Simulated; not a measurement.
## Nudged elastic band run: Sn₆CO₁₂F₂

input.yaml

```yaml
crystal:
  lattice:
    - [5.708419, 0.0, 0.0]
    - [1.779587, 5.42394, 0.0]
    - [0.0, 0.0, 17.027074]
  atoms:
    - { symbol: Sn, position: [0.0, 0.0, 0.05873] }
    - { symbol: Sn, position: [0.3811709, 0.3811709, 0.1265248] }
    - { symbol: O, position: [0.1601859, 0.1601859, 0.141521] }
    - { symbol: O, position: [0.0758709, 0.6864709, 0.1265248] }
    - { symbol: O, position: [0.6021559, 0.6021559, 0.1115286] }
    - { symbol: O, position: [0.6864709, 0.0758709, 0.1265248] }
    - { symbol: Sn, position: [0.74749798, 0.74891584, 0.19835468] }
    - { symbol: Sn, position: [0.14229045, 0.14424544, 0.26548908] }
    - { symbol: O, position: [0.90852541, 0.92771075, 0.27891378] }
    - { symbol: O, position: [0.82890499, 0.45142566, 0.27424075] }
    - { symbol: O, position: [0.36540231, 0.35725013, 0.2481701] }
    - { symbol: O, position: [0.44277615, 0.82334777, 0.27070023] }
    - { symbol: Sn, position: [0.49671601, 0.50103415, 0.33969668] }
    - { symbol: Sn, position: [0.9506838, 0.94862603, 0.39945888] }
    - { symbol: O, position: [0.70863806, 0.72933207, 0.47621664] }
    - { symbol: O, position: [0.65642688, 0.24077647, 0.42349525] }
    - { symbol: O, position: [0.17382666, 0.14654209, 0.38277151] }
    - { symbol: O, position: [0.21282628, 0.63033372, 0.41670565] }
    - { symbol: C, position: [0.75063226, 0.55581583, 0.52009435] }
    - { symbol: F, position: [0.58283351, 0.51385801, 0.56576] }
    - { symbol: F, position: [0.96813543, 0.40365708, 0.53744364] }
basis:
  ecutwfc: 420.0
kpoints:
  mp_grid: { grid: [3, 3, 1] }
hamiltonian:
  xc: pbe
  dispersion: d3bj
  pseudopotentials: { kind: paw, paw: { folder: soft_1 } }
scf:
  occupations: { method: gaussian, width: 0.05 }
  lower_state_search: "off"
neb:
  images: 5
  f_tol: 0.05
  initial_path: idpp
  max_iterations: 42
  optimiser: lbfgs
  spring: { min: 2.0, max: 10.0 }
  constraints: [{ sites: [0, 1, 2, 3, 4, 5] }]
  final_atoms:
    - { symbol: Sn, position: [0.0, 0.0, 0.05873] }
    - { symbol: Sn, position: [0.38117085, 0.38117083, 0.12652476] }
    - { symbol: O, position: [0.16018585, 0.16018584, 0.14152096] }
    - { symbol: O, position: [0.07587083, 0.6864708, 0.12652476] }
    - { symbol: O, position: [0.60215585, 0.60215582, 0.11152856] }
    - { symbol: O, position: [0.68647087, 0.07587085, 0.12652476] }
    - { symbol: Sn, position: [0.75373239, 0.74989265, 0.19583022] }
    - { symbol: Sn, position: [0.13882049, 0.14482427, 0.26874138] }
    - { symbol: O, position: [0.910981, 0.92135163, 0.27880874] }
    - { symbol: O, position: [0.82931199, 0.45007699, 0.27072338] }
    - { symbol: O, position: [0.35520921, 0.36581416, 0.24807551] }
    - { symbol: O, position: [0.4492153, 0.83564567, 0.2711965] }
    - { symbol: Sn, position: [0.49956965, 0.52229963, 0.33470702] }
    - { symbol: Sn, position: [0.88863709, 0.96762429, 0.40175566] }
    - { symbol: O, position: [0.53965405, 0.71410323, 0.46470596] }
    - { symbol: O, position: [0.59815325, 0.26202295, 0.41164521] }
    - { symbol: O, position: [0.15737953, 0.10501848, 0.38715879] }
    - { symbol: O, position: [0.13403574, 0.59137419, 0.39140091] }
    - { symbol: C, position: [0.68422056, 0.81589546, 0.48563744] }
    - { symbol: F, position: [0.1616056, 0.51645557, 0.47322592] }
    - { symbol: F, position: [0.69616757, 0.86643573, 0.56279743] }
  order_check: true
```

Run as:

```bash
$ dft run input.yaml --threads 4 --pin off --max-ram 10240MiB --backend cpu --events-out ev --progress --plain --runs-dir out
```

Output, in part (warnings, iteration lines):

```
NEB end point (image 0): max|allowed force component| = 2.773e-2 eV/Å (the criterion of neb.relax_end_points is 1.000e-2)
NEB end point (image 6): max|allowed force component| = 1.804e-2 eV/Å (the criterion of neb.relax_end_points is 1.000e-2)
NEB iter   1: max|band force component| = 6.039e0 eV/Å  barrier→ = 6.1720 eV  barrier← = 3.0533 eV  Δτ_max = 0.0942 Å  (117 SCF iters)
NEB iter   2: max|band force component| = 4.997e0 eV/Å  barrier→ = 5.9593 eV  barrier← = 2.8406 eV  Δτ_max = 0.2000 Å  (72 SCF iters)
NEB iter   3: max|band force component| = 3.166e0 eV/Å  barrier→ = 5.7217 eV  barrier← = 2.6030 eV  Δτ_max = 0.2000 Å  (71 SCF iters)
NEB iter   4: max|band force component| = 6.998e0 eV/Å  barrier→ = 5.4546 eV  barrier← = 2.3360 eV  Δτ_max = 0.1189 Å  (72 SCF iters)
NEB iter   5: max|band force component| = 1.790e1 eV/Å  barrier→ = 5.3710 eV  barrier← = 2.2524 eV  Δτ_max = 0.0706 Å  (64 SCF iters)
NEB iter   6: max|band force component| = 2.603e0 eV/Å  barrier→ = 5.3767 eV  barrier← = 2.2580 eV  Δτ_max = 0.0094 Å  (59 SCF iters)
NEB iter   7: max|band force component| = 2.450e0 eV/Å  barrier→ = 5.3562 eV  barrier← = 2.2375 eV  Δτ_max = 0.1743 Å  (44 SCF iters)
NEB iter   8: max|band force component| = 5.295e0 eV/Å  barrier→ = 5.1494 eV  barrier← = 2.0308 eV  Δτ_max = 0.0832 Å  (70 SCF iters)
[... lines left out ...]
NEB iter  42: max|band force component| = 9.430e0 eV/Å  barrier→ = 5.5585 eV  barrier← = 2.4398 eV  CI = image 2  Δτ_max = 0.1738 Å  (55 SCF iters)
Error: NEB band did not converge after 42 iterations: max|band force component| = 9.43e0 eV/Å (threshold 5.0e-2); raise `neb.max_iterations` in a new run, which can start from the last band evaluated (`neb.initial_path`, with `crystal.atoms` and `neb.final_atoms` set to its first and last images), …
```

It did not converge within its limit. The band didn't meet its force threshold, so its energies are provisional: the largest band force was still 9.43 eV/Å, and over the last iterations the top moved between 5.27 and 5.56 eV. Neighbouring images lie up to 2.0 Å apart, so the band is torn or far too coarse. Limits of this set-up: coarse k mesh, thin slab, slab without dipole correction, a typed lattice constant that wasn't relaxed here.

Final band (atoms are numbered from 1 in the order of the input):

```
image  path coordinate (Å)  energy (eV)  C19–F20 (Å)  Sn14–C19 (Å)
    0                 0.00         0.00         1.31          3.49
    1                 2.00         3.02         1.83          3.24
    2                 2.35         5.56         2.22          3.03
    3                 3.09         4.76         2.73          2.39
    4                 3.72         4.83         3.00          2.28
    5                 4.37         3.60         2.76          2.20
    6                 5.81         3.12         2.74          2.19
```

The run took 52 min on 4 threads of Arm Neoverse V1, on a shared host, peak memory 3 GiB.
